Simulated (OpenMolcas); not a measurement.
# Ag³⁺ among point charges: CASSCF and CASPT2 levels and susceptibility

Aim: the splitting of the states of Ag³⁺ in the field of 4 point charges, its lowest levels with spin-orbit coupling and its magnetic susceptibility.

Method: state-averaged CASSCF and CASPT2, spin-orbit coupling by RASSI with atomic mean-field integrals. Code: OpenMolcas 26.06.

## (1) The system

```
Species                           : Ag³⁺ (silver, Z = 47, 44 electrons)
Basis                             : ANO-RCC-VTZP [7s6p4d2f1g], 68 functions
Scalar Hamiltonian                : DKH2, point nucleus
Inactive shells                   : 1s 2s 2p 3s 3p 3d 4s 4p
Active space                      : 8 electrons in 5 orbitals (4d)
Some configurations of this space : 4d8
Orbitals                          : optimised for each spin and parity, averaged over all roots
```

Outer shells as boxes (Hund's rule):

4d8
```
4d [↑↓][↑↓][↑↓][↑ ][↑ ]
```

The ion sits among 4 point charges of -1.62 e arranged as a tetrahedron (Td), 1.96 Å from the ion.

The work runs as a chain of OpenMolcas steps in one folder; each step below is one input file. Labels, J, g values, rates, χT and fits are worked out afterwards by a script from the matrices that RASSI stores.

## (2) GATEWAY and SEWARD: basis and integrals

Input file a.inp:

```
&GATEWAY
Coord
1

Ag 0.0 0.0 0.0
Basis=ANO-RCC-VTZP
Group=NoSym
NoMove
AngMom=0.0 0.0 0.0
AMFI
XField
4 Angstrom 0
1.131607 1.131607 1.131607 -1.620000
1.131607 -1.131607 -1.131607 -1.620000
-1.131607 1.131607 -1.131607 -1.620000
-1.131607 -1.131607 1.131607 -1.620000
&SEWARD
```

Started as:

```sh
$ OMP_NUM_THREADS=1 MOLCAS_MEM=1689 MOLCAS_PROJECT=a pymolcas a.inp > a.log
```

Log:

```text
Basis set label: AG.ANO-RCC...7S6P4D2F1G.

      Electronic valence basis set:
      ------------------
      Associated Effective Charge  47.000000 au
      Associated Actual Charge     47.000000 au
      Nuclear Model: Point charge

      Shell  nPrim  nBasis  Cartesian Spherical Contaminant
         s      21       7        X
         p      18       6        X
         d      13       4                 X
         f       6       2                 X
         g       4       1                 X
                  Relativistic Douglas-Kroll-Hess integrals:
                    - DKH order of Hamiltonian: 2
                    - DKH order of Properties : 0
                  Atomic mean-field integrals
```

## (3) Reference wave functions, triplets, 10 roots

Input file a.inp:

```
&RASSCF
FileOrb=start.orb
Symmetry=1
Spin=3
nActEl=8 0 0
Inactive=18
Ras2=5
CIRoot=10 10 1
SDav=10
CIMx=300
Iter=120 100
PrWF=0.3
OrbListing=Nothing
MaxOrb=0
>>> COPY $Project.JobIph JOB001
```

start.orb holds the contracted functions of the basis, ordered by shell, or the orbitals of the step before.

Log, shortened:

```text
[...]
      Number of active orbitals                  5
[...]
      Spin quantum number                      1.0
[...]
      Active orbitals                            5
[...]
      Number of CSFs                            10
      Number of root(s) required                10
[...]
      Convergence after  9 iterations
[...]
      Natural orbitals and occupation numbers for root  1
      sym 1:   1.040212   2.000000   1.959788   1.040212   1.959788
      Natural orbitals and occupation numbers for root  2
      sym 1:   1.937992   2.000000   1.062008   1.062008   1.937992
      Natural orbitals and occupation numbers for root  3
      sym 1:   2.000000   1.009329   1.009329   1.990671   1.990671
::    RASSCF root number  1 Total energy:  -5314.96903495
::    RASSCF root number  2 Total energy:  -5314.96903495
::    RASSCF root number  3 Total energy:  -5314.96903495
[...]
::    RASSCF root number  7 Total energy:  -5314.95244601
::    RASSCF root number  8 Total energy:  -5314.89178486
::    RASSCF root number  9 Total energy:  -5314.89178486
::    RASSCF root number 10 Total energy:  -5314.89178486
```

## (4) Reference wave functions, singlets, 15 roots

Input file a.inp:

```
&RASSCF
FileOrb=start.orb
Symmetry=1
Spin=1
nActEl=8 0 0
Inactive=18
Ras2=5
CIRoot=15 15 1
SDav=15
CIMx=300
Iter=120 100
PrWF=0.3
OrbListing=Nothing
MaxOrb=0
>>> COPY $Project.JobIph JOB002
```

Log, shortened:

```text
[...]
      Number of active orbitals                  5
[...]
      Spin quantum number                      0.0
[...]
      Active orbitals                            5
[...]
      Number of CSFs                            15
      Number of root(s) required                15
[...]
      Convergence after  7 iterations
[...]
      Natural orbitals and occupation numbers for root  1
      sym 1:   1.585432   1.409098   1.617321   1.999860   1.388289
      Natural orbitals and occupation numbers for root  2
      sym 1:   1.998402   1.569802   1.412496   1.664731   1.354568
      Natural orbitals and occupation numbers for root  3
      sym 1:   1.994826   1.328483   1.421020   1.706980   1.548690
::    RASSCF root number  1 Total energy:  -5314.90370644
::    RASSCF root number  2 Total energy:  -5314.90370644
::    RASSCF root number  3 Total energy:  -5314.90370644
[...]
::    RASSCF root number 12 Total energy:  -5314.86505708
::    RASSCF root number 13 Total energy:  -5314.86505708
::    RASSCF root number 14 Total energy:  -5314.86462899
::    RASSCF root number 15 Total energy:  -5314.72383617
```

## (5) RASSI: spin-orbit coupling between the states

Input file a.inp:

```
&RASSI
NrOfJobIphs=2 10 15
1 2 3 4 5 6 7 8 9 10
1 2 3 4 5 6 7 8 9 10 11 12 13 14 15
IphNames
JOB001
JOB002
EJob
SpinOrbit
DIPRint=1.0
SOCoupling=1000.0
Subsets=2
Property=9
'ANGMOM' 1 'ANGMOM' 2 'ANGMOM' 3 'MLTPL  1' 1 'MLTPL  1' 2 'MLTPL  1' 3
'AMFI' 1 'AMFI' 2 'AMFI' 3
SOProperty=3
'ANGMOM' 1 'ANGMOM' 2 'ANGMOM' 3
```

Log, shortened:

```text
SPIN-FREE ENERGIES:
  (Shifted by EMIN (a.u.) =      -5314.9690349456)
 SF State       Relative EMIN(au)   Rel lowest level(eV)    D:o, cm**(-1)      L_eff
     1             0.0000000000        0.0000000000              0.0000         3.0
     2             0.0000000000        0.0000000000              0.0000         3.0
     3             0.0000000000        0.0000000000              0.0000         3.0
     4             0.0074774334        0.2034713285           1641.1069         3.0
     5             0.0074774334        0.2034713285           1641.1069         3.0
     6             0.0074774334        0.2034713285           1641.1069         3.0
     7             0.0165889365        0.4514079576           3640.8507         3.0
    11             0.0653285053        1.7776791913          14337.9496         2.0
    12             0.0653285053        1.7776791913          14337.9496         2.0
    13             0.0653285053        1.7776791913          14337.9496         2.0
[...]
Eigenvalues of complex Hamiltonian:
   -----------------------------------
  (Shifted by EMIN (a.u.) =      -5314.9690349456)
 SO State       Relative EMIN(au)   Rel lowest level(eV)    D:o, cm**(-1)     J-value
     1            -0.0135973521        0.0000000000              0.0000         3.2
     2            -0.0114630598        0.0580770523            468.4230         3.6
     3            -0.0114630598        0.0580770522            468.4230         3.2
     4            -0.0114630598        0.0580770523            468.4230         2.6
     5            -0.0093479852        0.1156311640            932.6282         3.0
     6            -0.0093479852        0.1156311640            932.6282         3.3
     7            -0.0048230729        0.2387603008           1925.7317         3.0
     8            -0.0048230729        0.2387603008           1925.7317         3.2
     9            -0.0048230729        0.2387603008           1925.7317         3.2
    10             0.0089093188        0.6124377147           4939.6433         2.3
    11             0.0089093188        0.6124377148           4939.6433         2.3
[...]
```

Time for these steps: 6.6 s (1 thread of Arm Neoverse V2, shared host).

States without spin-orbit coupling:

```tsv
state	degeneracy	E (cm-1)	free-ion L (%)
3T1	3	0	F (100)
3T2	3	1641	F (100)
3A2	1	3641	F (100)
1T2	3	14338	D (98)
1E	2	15083	D (93)
3T1	3	16954	P (100)
1T2	3	21606	G (98)
1T1	3	22605	G (100)
1E	2	22821	G (93)
1A1	1	22914	G (100)
1A1	1	53815	S (100)
```

With spin-orbit coupling:

```json
{"E (cm-1)": "0.0", "Degeneracy": "1", "Label": "A1", "2S+1": "3"}
{"E (cm-1)": "468.4", "Degeneracy": "3", "Label": "T1", "2S+1": "3"}
{"E (cm-1)": "932.6", "Degeneracy": "2", "Label": "E", "2S+1": "3"}
{"E (cm-1)": "1926", "Degeneracy": "3", "Label": "T2", "2S+1": "3"}
{"E (cm-1)": "4940", "Degeneracy": "3", "Label": "T2", "2S+1": "3"}
{"E (cm-1)": "5099", "Degeneracy": "3", "Label": "T1", "2S+1": "3"}
{"E (cm-1)": "5576", "Degeneracy": "1", "Label": "A2", "2S+1": "3"}
{"E (cm-1)": "6764", "Degeneracy": "2", "Label": "E", "2S+1": "3"}
{"E (cm-1)": "8100", "Degeneracy": "3", "Label": "T2", "2S+1": "3"}
{"E (cm-1)": "16110", "Degeneracy": "2", "Label": "E", "2S+1": "3"}
{"E (cm-1)": "16121", "Degeneracy": "3", "Label": "T2", "2S+1": "1"}
{"E (cm-1)": "20884", "Degeneracy": "3", "Label": "T1", "2S+1": "3"}
{"E (cm-1)": "21163", "Degeneracy": "3", "Label": "T2", "2S+1": "3"}
{"E (cm-1)": "21214", "Degeneracy": "1", "Label": "A1", "2S+1": "3"}
{"E (cm-1)": "21548", "Degeneracy": "2", "Label": "E", "2S+1": "3"}
{"E (cm-1)": "24788", "Degeneracy": "3", "Label": "T2", "2S+1": "1"}
{"E (cm-1)": "25735", "Degeneracy": "3", "Label": "T1", "2S+1": "1"}
{"E (cm-1)": "26048", "Degeneracy": "1", "Label": "A1", "2S+1": "1"}
{"E (cm-1)": "26065", "Degeneracy": "2", "Label": "E", "2S+1": "1"}
{"E (cm-1)": "57408", "Degeneracy": "1", "Label": "A1", "2S+1": "1"}
```

Powder χT (cm³ K/mol): 0.02 at 2 K, 0.06 at 5 K, 0.12 at 10 K, 0.24 at 20 K, 0.59 at 50 K, 1.18 at 100 K, 1.73 at 150 K, 2.18 at 200 K, 2.52 at 250 K, 2.77 at 300 K.

A ligand-field fit to the states below 45000 cm-1 gives 10Dq = -1981 cm-1, B = 1044 cm-1 and C = 4222 cm-1 (C/B = 4.04), with a deviation of 18 cm-1.

Orbitals of the lowest block (energies include the constant potential of the surroundings):

```tsv
shell	space	energy (hartree)	mean occupation	⟨r²⟩ (bohr²)
1s	inactive	-941.7319	2.000	0.00127
2s	inactive	-141.6218	2.000	0.0213
2p	inactive	-126.8477	6.000	0.0169
3s	inactive	-27.1016	2.000	0.154
3p	inactive	-22.1097	6.000	0.155
3d	inactive	-14.2158	10.000	0.141
4s	inactive	-3.9552	2.000	0.941
4p	inactive	-2.4013	6.000	1.12
4d	RAS2		8.000	1.84
```

## (6) CASPT2: IPEA 0.25, imaginary shift 0.1 (closed shells correlated: 4s 4p)

Input file a.inp:

```
>>> COPY JOB001 $Project.JobIph
&CASPT2
Multistate=10 1 2 3 4 5 6 7 8 9 10
NoMult
Frozen=14
IPEA=0.25
Imaginary=0.1
MaxIter=60
WThr=0.0 0.3 0.05
PrWF=0.5
NoMix
>>> COPY JOB002 $Project.JobIph
&CASPT2
Multistate=15 1 2 3 4 5 6 7 8 9 10 11 12 13 14 15
NoMult
Frozen=14
IPEA=0.25
Imaginary=0.1
MaxIter=60
WThr=0.0 0.3 0.05
PrWF=0.5
NoMix
```

Started as:

```sh
$ OMP_NUM_THREADS=1 MOLCAS_MEM=1689 MOLCAS_PROJECT=a pymolcas a.inp > a.log
```

Log:

```text
Orbital specifications:
      -----------------------

      Symmetry species                           1
                                                 a
      Frozen orbitals                           14
      Inactive orbitals                          4
      Active orbitals                            5
      Secondary orbitals                        45
      Deleted orbitals                           0
      Number of basis functions                 68
Type of calculation                        SS-CASPT2
      Fock operator                              state-specific
      IPEA shift                                 0.25
      Real shift                                 0.00
      Imaginary shift                            0.10
      The input orbitals will be transformed to quasi-canonical
Reference energy:       -5314.9690349456
      E2 (Non-variational):      -0.4405278321
      Shift correction:          -0.0000984730
      E2 (Variational):          -0.4406263051
      Total energy:           -5315.4096612508
      Residual norm:              0.0000005001
      Reference weight:           0.94490
      Contributions to the CASPT2 correlation energy
      Active & Virtual Only:         -0.1765113748
      One Inactive Excited:          -0.1910320324
      Two Inactive Excited:          -0.0729844249
Reference energy:       -5314.9690349456
      E2 (Non-variational):      -0.4407517972
      Shift correction:          -0.0000988222
      E2 (Variational):          -0.4408506194
      Total energy:           -5315.4098855651
      Residual norm:              0.0000005087
      Reference weight:           0.94483
      Contributions to the CASPT2 correlation energy
      Active & Virtual Only:         -0.1766645040
      One Inactive Excited:          -0.1910923818
      Two Inactive Excited:          -0.0729949114
::    CASPT2 Root  1     Total energy:  -5315.40966125
::    CASPT2 Root  2     Total energy:  -5315.40988557
::    CASPT2 Root  3     Total energy:  -5315.40924961
::    CASPT2 Root  4     Total energy:  -5315.40400386
::    CASPT2 Root  5     Total energy:  -5315.40352386
::    CASPT2 Root  6     Total energy:  -5315.40407919
::    CASPT2 Root  7     Total energy:  -5315.39192685
::    CASPT2 Root  8     Total energy:  -5315.34931766
::    CASPT2 Root  9     Total energy:  -5315.34950249
::    CASPT2 Root 10     Total energy:  -5315.34955112
Orbital specifications:
      -----------------------

      Symmetry species                           1
                                                 a
      Frozen orbitals                           14
      Inactive orbitals                          4
      Active orbitals                            5
      Secondary orbitals                        45
      Deleted orbitals                           0
      Number of basis functions                 68
Type of calculation                        SS-CASPT2
      Fock operator                              state-specific
      IPEA shift                                 0.25
      Real shift                                 0.00
      Imaginary shift                            0.10
      The input orbitals will be transformed to quasi-canonical
Reference energy:       -5314.9037064403
      E2 (Non-variational):      -0.4555848574
      Shift correction:          -0.0001117935
      E2 (Variational):          -0.4556966509
      Total energy:           -5315.3594030912
      Residual norm:              0.0000003225
      Reference weight:           0.94130
      Contributions to the CASPT2 correlation energy
      Active & Virtual Only:         -0.1852650903
      One Inactive Excited:          -0.1911288767
      Two Inactive Excited:          -0.0791908904
Reference energy:       -5314.9037064403
      E2 (Non-variational):      -0.4555289472
      Shift correction:          -0.0001117301
      E2 (Variational):          -0.4556406773
      Total energy:           -5315.3593471176
      Residual norm:              0.0000003229
      Reference weight:           0.94132
      Contributions to the CASPT2 correlation energy
      Active & Virtual Only:         -0.1851857048
      One Inactive Excited:          -0.1911632356
      Two Inactive Excited:          -0.0791800069
::    CASPT2 Root  1     Total energy:  -5315.35940309
::    CASPT2 Root  2     Total energy:  -5315.35934712
::    CASPT2 Root  3     Total energy:  -5315.35923177
::    CASPT2 Root  4     Total energy:  -5315.35540697
::    CASPT2 Root  5     Total energy:  -5315.35541109
::    CASPT2 Root  6     Total energy:  -5315.32785622
::    CASPT2 Root  7     Total energy:  -5315.32786725
::    CASPT2 Root  8     Total energy:  -5315.32794480
::    CASPT2 Root  9     Total energy:  -5315.32230173
::    CASPT2 Root 10     Total energy:  -5315.32338245
::    CASPT2 Root 11     Total energy:  -5315.32230590
::    CASPT2 Root 12     Total energy:  -5315.32159589
::    CASPT2 Root 13     Total energy:  -5315.32153814
::    CASPT2 Root 14     Total energy:  -5315.32244909
::    CASPT2 Root 15     Total energy:  -5315.20234455
```

This run: 6.2 s of run time, 1 thread of Arm Neoverse V2, shared host.

SS-CASPT2: lowest energy less the reference's lowest, -0.4406 hartree; reference weights 0.937 to 0.945.

Spin-free states, with their symmetry labels:

```tsv
state	degeneracy	E (cm-1)	free-ion L (%)
3T1	3	0	F (100)
3T2	3	1258	F (100)
3A2	1	3879	F (100)
1T2	3	11033	D (98)
1E	2	11893	D (93)
3T1	3	13200	P (100)
1T2	3	17933	G (98)
1T1	3	19080	G (100)
1A1	1	19127	G (100)
1E	2	19321	G (93)
1A1	1	45487	S (100)
```

With spin-orbit coupling:

```
E (cm-1)  Degeneracy  Label  2S+1
       0           1     A1     3
     380           3     T1     3
     730           2      E     3
    1760           3     T2     3
    4830           3     T1     3
    4870           3     T2     3
    5220           1     A2     3
    6350           2      E     3
    7740           3     T2     3
   12830           2      E     3
   13030           3     T2     3
   17150           3     T1     3
   17400           1     A1     3
   17730           3     T2     3
   18190           2      E     1
   21180           3     T2     1
   22260           3     T1     1
   22310           1     A1     1
   22620           2      E     1
   49190           1     A1     1
```

Powder χT (cm³ K/mol): 0.03 at 2 K, 0.07 at 5 K, 0.14 at 10 K, 0.29 at 20 K, 0.72 at 50 K, 1.44 at 100 K, 2.05 at 150 K, 2.50 at 200 K, 2.81 at 250 K, 3.02 at 300 K.

A ligand-field fit to the states below 45000 cm-1 gives 10Dq = -2389 cm-1, B = 834 cm-1 and C = 3620 cm-1 (C/B = 4.34), with a deviation of 376 cm-1.

## (7) The methods side by side

A. CASSCF
B. SS-CASPT2, IPEA 0.25, imaginary shift 0.1 (closed shells correlated: 4s 4p)

```tsv
method	ground state	first state of that spin (cm-1)	first gap with spin-orbit (cm-1)	χT at 300 K
A	3T1	3T2 1641	468.4	2.77
B	3T1	3T2 1258	381.5	3.02
```

## (8) Outcome

| quantity | value |
| --- | --- |
| method | SS-CASPT2, IPEA 0.25, imaginary shift 0.1 (closed shells correlated: 4s 4p) |
| spin-free ground state | 3T1, 3-fold in its orbital part |
| first state of the same spin within the active space | 3T2 at 1260 cm⁻¹ |
| lowest level | 1-fold A1 |
| next level | 381.5 cm⁻¹ |
| χT at 300 K | 3.02 cm³ K/mol |
| effective moment at 300 K | 4.91 μB |

Cost by method:

```tsv
method	time of its own steps	time with the reference
A. CASSCF	6.6 s	6.6 s
B. SS-CASPT2, IPEA 0.25, imaginary shift 0.1, +4s 4p	6.2 s	13 s
```

Times are of one thread on a shared host.

In words: The spin-free ground state (3T1) comes to 100 % from free-ion F terms and keeps the highest spin of the shell. χT at 300 K is 3.02, against 1.00 cm³ K/mol for the spin alone, so orbital moment adds to it. A ligand-field fit to the states below 45000 cm-1 gives 10Dq = -2389 cm-1, B = 834 cm-1 and C = 3620 cm-1 (C/B = 4.34), with a deviation of 376 cm-1. CASPT2 does not keep the components of a term degenerate, and the means are used. The field of point charges can differ much from that of real complexes. Point charges carry no covalency, so the field is a model and not that of real ligands.
